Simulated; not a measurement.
# SrCu2Sb2 (P4/nmm): from the first guess to the electronic structure

Task: find the zero-pressure cell of SrCu2Sb2 (P4/nmm) and describe its electrons.

Method: DFT PBE, scalar-relativistic, plane waves, PAW.

**What was measured.**

From “Crystal Growth and Physical Properties of SrCu2As2, SrCu2Sb2 and BaCu2Sb2”, 2011, arxiv:1112.2722, for a powder of SrCu2Sb2 at 300 K: lattice constant a 4.5162 ± 0.0002 Å; lattice constant c 10.9008 ± 0.0005 Å.

The runs below are set against these values where they give the same quantity.

## Step 1: Starting point

The structure is tetragonal, space group P4/nmm (No. 129). Conventional cell: a = 4.566 Å, b = 4.566 Å, c = 10.759 Å, α = 90.00°, β = 90.00°, γ = 90.00°. Around Sr (site symmetry 4mm) lie 8 Cu at 3.42 to 3.52 Å and 9 Sb at 3.43 to 3.93 Å. Cu (site symmetry 4mm) has 5 Sb at 2.57 to 2.69 Å as nearest neighbours. Around Cu (site symmetry -4m2) lie 4 Sb at 2.67 Å. Sb (site symmetry 4mm) has 5 Cu at 2.57 to 2.67 Å as nearest neighbours. Sb (site symmetry -4m2) is surrounded by 4 Cu at 2.69 Å.

As a file:

```cif
data_structure
_symmetry_space_group_name_H-M 'P4/nmm:1'
_symmetry_Int_Tables_number 129
_cell_length_a 4.5663
_cell_length_b 4.5663
_cell_length_c 10.7594
_cell_angle_alpha 90.000
_cell_angle_beta 90.000
_cell_angle_gamma 90.000
_cell_volume 224.34
loop_
_atom_site_label
_atom_site_type_symbol
_atom_site_symmetry_multiplicity
_atom_site_Wyckoff_symbol
_atom_site_fract_x
_atom_site_fract_y
_atom_site_fract_z
_atom_site_occupancy
Sr1 Sr 2 c 0.50000 0.00000 0.23661 1
Cu1 Cu 2 c 0.50000 0.00000 0.63291 1
Cu2 Cu 2 a 0.00000 0.00000 0.00000 1
Sb1 Sb 2 c 0.00000 0.50000 0.12853 1
Sb2 Sb 2 b 0.50000 0.50000 0.50000 1
```

## Step 2: Full relaxation

Contents of input.yaml:

```yaml
crystal:
  lattice:
    - [4.56626323, 0.0, 0.0]
    - [0.0, 4.56626323, 0.0]
    - [0.0, 0.0, 10.75939482]
  atoms:
    - { symbol: Sr, position: [0.5, 0.0, 0.23660942] }
    - { symbol: Sr, position: [0.0, 0.5, 0.76339058] }
    - { symbol: Cu, position: [0.5, 0.0, 0.63291326] }
    - { symbol: Cu, position: [0.0, 0.0, 0.0] }
    - { symbol: Cu, position: [0.0, 0.5, 0.36708674] }
    - { symbol: Cu, position: [0.5, 0.5, 0.0] }
    - { symbol: Sb, position: [0.0, 0.5, 0.1285345] }
    - { symbol: Sb, position: [0.5, 0.5, 0.5] }
    - { symbol: Sb, position: [0.0, 0.0, 0.5] }
    - { symbol: Sb, position: [0.5, 0.0, 0.8714655] }
basis:
  ecutwfc: 420
  ecutrho_ratio: 4
kpoints:
  mp_grid: { grid: [8, 8, 4] }
hamiltonian:
  xc: pbe
scf:
  occupations: { method: gaussian, width: 0.05 }
output:
  forces: true
  stress: true
  eigenvalues: true
relax:
  f_tol: 0.01
  max_steps: 60
  cell: { stress_tol: 0.04 }
```

Started as:

```console
$ dft run input.yaml --threads 2 --pin off --max-ram 5120MiB --backend cpu --events-out ev --progress --plain --runs-dir out
```

The log of the run, shortened:

```text
Warning: RAYON_NUM_THREADS=2 ignored (pool sized by the plan → 2); use --threads N
[...]
Pseudopotentials: kind: paw
Pseudopotential: Sr, paw, valence charge 10, recommended cutoff 420 eV (normal), Sr.paw
Pseudopotential: Cu, paw, valence charge 19, recommended cutoff 420 eV (normal), Cu.paw
Pseudopotential: Sb, paw, valence charge 15, recommended cutoff 420 eV (normal), Sb.paw
Functional definition: PBE
[...]
Crystal: 10 atoms, lattice volume = 224.342 Å³
Basis set: ecut = 420 eV, 4387 PW (Γ), exchange–correlation on 64×64×144 points (8 copies of the dense FFT grid, shifted against one another)
Bands: 94, of which v1, the nominal top of the filled ones, is band 78 counted from 1 (77 counted from 0)
Symmetry: 16 space group operations
Space group: P4/nmm (ITA 129), of the structure as read, at distance tolerance 6.1e-5 Å
k-points: 45 of 256
[...]
SCF iter   1: F=—  HF=-59531.440621 eV  |F-HF|=—  |Δ(HF+E_count)|=         —  Δρ=1.54e-3  dr2=1.15e-2  ethr=1.77e-3  ⟨swp⟩=7.8  Hψ=18609  notcnv=0  defer=97
[...]
relax step   1: F+E_penalty+E_count = -59531.44600218 eV  Δ(F+E_penalty+E_count) = +0.000e0 eV  max|allowed force component| = 5.311e-2 eV/Å  Δτ_max = 0.0000 Å  P = +1.499 GPa  Ω = 224.342 Å³  (10 SCF iters, dr2 threshold 1.00e-7 eV, accepted)
[...]
  atom   6  Cu    -0.00000000    -0.00000000    -0.00000000
  atom   7  Sb    -0.00000000    -0.00000000     0.00026038
  atom   8  Sb     0.00000000    -0.00000000     0.00000000
[...]
--- Stress (GPa, compression-positive) ---
       -0.004810       0.000000      -0.000000
        0.000000      -0.004810      -0.000000
       -0.000000      -0.000000       0.020732
  P = ⅓ Tr σ = 0.0037 GPa (0.037 kbar)
--- Band table (eV; the first three rows and the last of 45) ---
[...]
--- Relaxed structure (4 steps of the walk, 4 accepted, 1 SCFs on fresh bases) ---
  F+E_penalty+E_count = -59531.47045775 eV   max|allowed force component| = 2.923e-3 eV/Å   (the final SCF, on the basis selected at the relaxed cell)
  cell:  # Å, volume = 229.5775 Å³
    - [4.598856699902506, -3.392158503363003e-34, -1.0854907210761607e-33]
    - [-3.392158503363003e-34, 4.598856699902506, 9.045756008968007e-36]
    - [-2.898749445734187e-33, 2.13143341598102e-35, 10.854992247766036]
  atoms:
    - { symbol: Sr, position: [0.5, -1.4498472493516558e-36, 0.236741580126363] }
    - { symbol: Sr, position: [-8.020291374822593e-35, 0.5, 0.7632584198736369] }
    - { symbol: Cu, position: [0.5, -4.08593315726376e-36, 0.6333469022988372] }
    - { symbol: Cu, position: [-2.9574906822342924e-33, -6.722019065175876e-36, -1.0076795122994682e-20] }
    - { symbol: Cu, position: [1.7769196083758547e-33, 0.5, 0.3666530977011629] }
    - { symbol: Cu, position: [0.5, 0.5, -1.007679512299461e-20] }
    - { symbol: Sb, position: [2.2639364798626163e-33, 0.5, 0.12880511608474876] }
    - { symbol: Sb, position: [0.5, 0.5, 0.5] }
    - { symbol: Sb, position: [-1.228218326643949e-33, 9.094496382296774e-36, 0.5] }
    - { symbol: Sb, position: [0.5, 3.822324566472563e-36, 0.8711948839152514] }
```

It took 2.6 min on 2 threads of Arm Neoverse V2, shared host; peak memory 1 GiB.

How the relaxation went:

| step | energy from step 1 (meV/atom) | largest force component (eV/Å) | pressure (GPa) | volume (Å³/atom) |
| --- | --- | --- | --- | --- |
| 1 | 0.0 | 0.053 | 1.50 | 22.434 |
| 2 | -2.0 | 0.018 | -0.41 | 23.118 |
| 3 | -2.3 | 0.003 | -0.01 | 22.966 |
| 4 | -2.3 | 0.003 | 0.01 | 22.958 |
| 5 | -2.4 | 0.003 | 0.00 | 22.958 |

Step 1 is the start. Step 5 repeats the geometry before it on a plane-wave basis chosen anew for the final cell, which shifts the energy by -0.1 meV/atom.

Read off: volume 22.958 Å³/atom, pressure 0.00 GPa, no gap.

## Step 3: The cell, before and after

How the cell compares, before and after:

| cell as typed | before | after | change |
| --- | --- | --- | --- |
| a (Å) | 4.566 | 4.599 | +0.7 % |
| b (Å) | 4.566 | 4.599 | +0.7 % |
| c (Å) | 10.759 | 10.855 | +0.9 % |
| volume (Å³/atom) | 22.434 | 22.958 | +2.3 % |
| shortest distance (Å) | 2.567 | 2.582 | +0.6 % |
| space group | P4/nmm | P4/nmm | same |

[end of part 1 of 2]
